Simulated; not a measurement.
**Si(CF3)H3 (CH3F3Si): trial inputs and their diagnosis**

2 inputs were typed for Si(CF3)H3 (CH3F3Si). Each is run as it stands; the log then has to tell whether the result can be used.

Program: an electronic-structure code, Gaussian basis. Level of theory: the settings change from run to run. These are calculated values, not measurements.

**1. The relaxed structure**

An earlier r2SCAN-D4/def2-SVP relaxation fixed the geometry.

8 atoms, charge 0, spin multiplicity 1.

Atoms are counted from 1 here; the program's logs count them from 0.

Bond lengths: Si1–C2 1.930 Å, Si1–H6 1.487 Å, Si1–H7 1.487 Å, Si1–H8 1.487 Å, C2–F3 1.350 Å, C2–F4 1.350 Å, C2–F5 1.350 Å. Angles: C2–Si1–H6 107.6°, C2–Si1–H7 107.6°, C2–Si1–H8 107.6°, H6–Si1–H7 111.3°, H6–Si1–H8 111.3°, H7–Si1–H8 111.3°, Si1–C2–F3 111.7°, Si1–C2–F4 111.7°, Si1–C2–F5 111.7°, F3–C2–F4 107.1°, F3–C2–F5 107.1°, F4–C2–F5 107.1°.

**2. Try 1**

File in.yaml:

```yaml
crystal:
  periodic: [false, false, false]
  atoms:
    - {symbol: Si, position_ang: [-0.002456, 0.003040, -0.983998]}
    - {symbol: C, position_ang: [0.002339, -0.002916, 0.945880]}
    - {symbol: F, position_ang: [-1.248091, 0.073901, 1.449493]}
    - {symbol: F, position_ang: [0.697333, 1.040341, 1.447573]}
    - {symbol: F, position_ang: [0.561572, -1.127656, 1.441200]}
    - {symbol: H, position_ang: [1.411811, -0.074449, -1.437120]}
    - {symbol: H, position_ang: [-0.642925, 1.269618, -1.427905]}
    - {symbol: H, position_ang: [-0.779582, -1.181879, -1.435123]}
basis:
  gaussian: {orbitals: pcseg-2, nuclear_model: gaussian}
magnetization: {spin_polarized: true, initial_magnetization: 4}
hamiltonian: {xc: {name: HF}, pseudopotentials: {relativity: none}}
scf: {omitted_lower_state_checks: [starts]}
```

Launch:

```bash
dft run in.yaml --threads 4 --pin off --events-out ev --progress --plain --max-ram 3916MiB
```

The program printed:

```text
Functional definition: HF
  name "HF"
  cite "Fock, Z. Phys. 61, 126 (1930) doi:10.1007/BF01340294"
  parent pbe
  exchange = exact_x
  correlation = 0
these checks for a lower state are left out or cut short: starts
1284 factors; their error is unknown
mean field evaluation 1: about -17039.5366 eV, gradient 2.8e1 eV
mean field evaluation 2: about -17042.7151 eV, gradient 1.7e1 eV
mean field evaluation 4: about -17044.1055 eV, gradient 1.9e0 eV
mean field evaluation 8: about -17044.3600 eV, gradient 6.7e-1 eV
mean field evaluation 16: about -17044.9763 eV, gradient 4.3e-1 eV
mean field -17045.30666062 eV, -626.4034660540 hartree, gradient 1.4e-5 eV, S^2 6.010034; 0 other end points of the search recorded, 0 dependent functions left out
reference -17045.30666062 eV, -626.4034660540 hartree; 27, 23 occupied and 169, 173 virtual orbitals, 1284 factors
Total energy: -17045.30666062 eV, -626.4034660540 hartree
Checks for a lower state left out: starts
```

Run time: 4.1 s. Hardware: 4 threads of Arm Neoverse V2, shared host; peak memory 0.73 GiB.

What is wrong: It ended without an error, which proves nothing about the input. The spin is set far too high for this molecule. It asks for 4 unpaired electrons; the ground state has 0. Its energy belongs to an excited spin state, not the ground state. Fix: set initial_magnetization back to that of the ground state.

**3. Try 2**

File in.yaml:

```yaml
crystal:
  periodic: [false, false, false]
  atoms:
    - {symbol: h, position_ang: [-0.002456, 0.003040, -0.983998]}
    - {symbol: C, position_ang: [0.002339, -0.002916, 0.945880]}
    - {symbol: F, position_ang: [-1.248091, 0.073901, 1.449493]}
    - {symbol: F, position_ang: [0.697333, 1.040341, 1.447573]}
    - {symbol: F, position_ang: [0.561572, -1.127656, 1.441200]}
    - {symbol: H, position_ang: [1.411811, -0.074449, -1.437120]}
    - {symbol: H, position_ang: [-0.642925, 1.269618, -1.427905]}
    - {symbol: H, position_ang: [-0.779582, -1.181879, -1.435123]}
basis:
  gaussian: {orbitals: cc-pVDZ}
hamiltonian: {xc: {name: r2SCANh}}
scf: {omitted_lower_state_checks: [starts]}
output: {forces: true}
```

Same command.

The program printed:

```text
Error: YAML parse error: error: line 4 column 16: `h` is not an element symbol (H … Og, case-exact)
 --> <input>:4:16
  |
2 |   periodic: [false, false, false]
3 |   atoms:
4 |     - {symbol: h, position_ang: [-0.002456, 0.003040, -0.983998]}
  |                ^ `h` is not an element symbol (H … Og, case-exact)
5 |     - {symbol: C, position_ang: [0.002339, -0.002916, 0.945880]}
6 |     - {symbol: F, position_ang: [-1.248091, 0.073901, 1.449493]}
  |
```

Wall time 0.05 s (4 threads of Arm Neoverse V2, shared host).

Diagnosis: Refused before any calculation. An element symbol is wrong. Cure: correct the symbol.

**4. Summary**

| try | level | ended | cause | time |
| --- | --- | --- | --- | --- |
| 1 | HF/pcseg-2 | converged | the spin is set far too high for this molecule | 4.1 s |
| 2 | r2SCANh/cc-pVDZ | refused | an element symbol is wrong | 0.05 s |

**Reading.** 1 converged, 1 refused. A refusal costs next to no computing time. The dangerous case is the input that converges on a wrong geometry, charge, spin, basis or grid: often only a look at the input shows it.
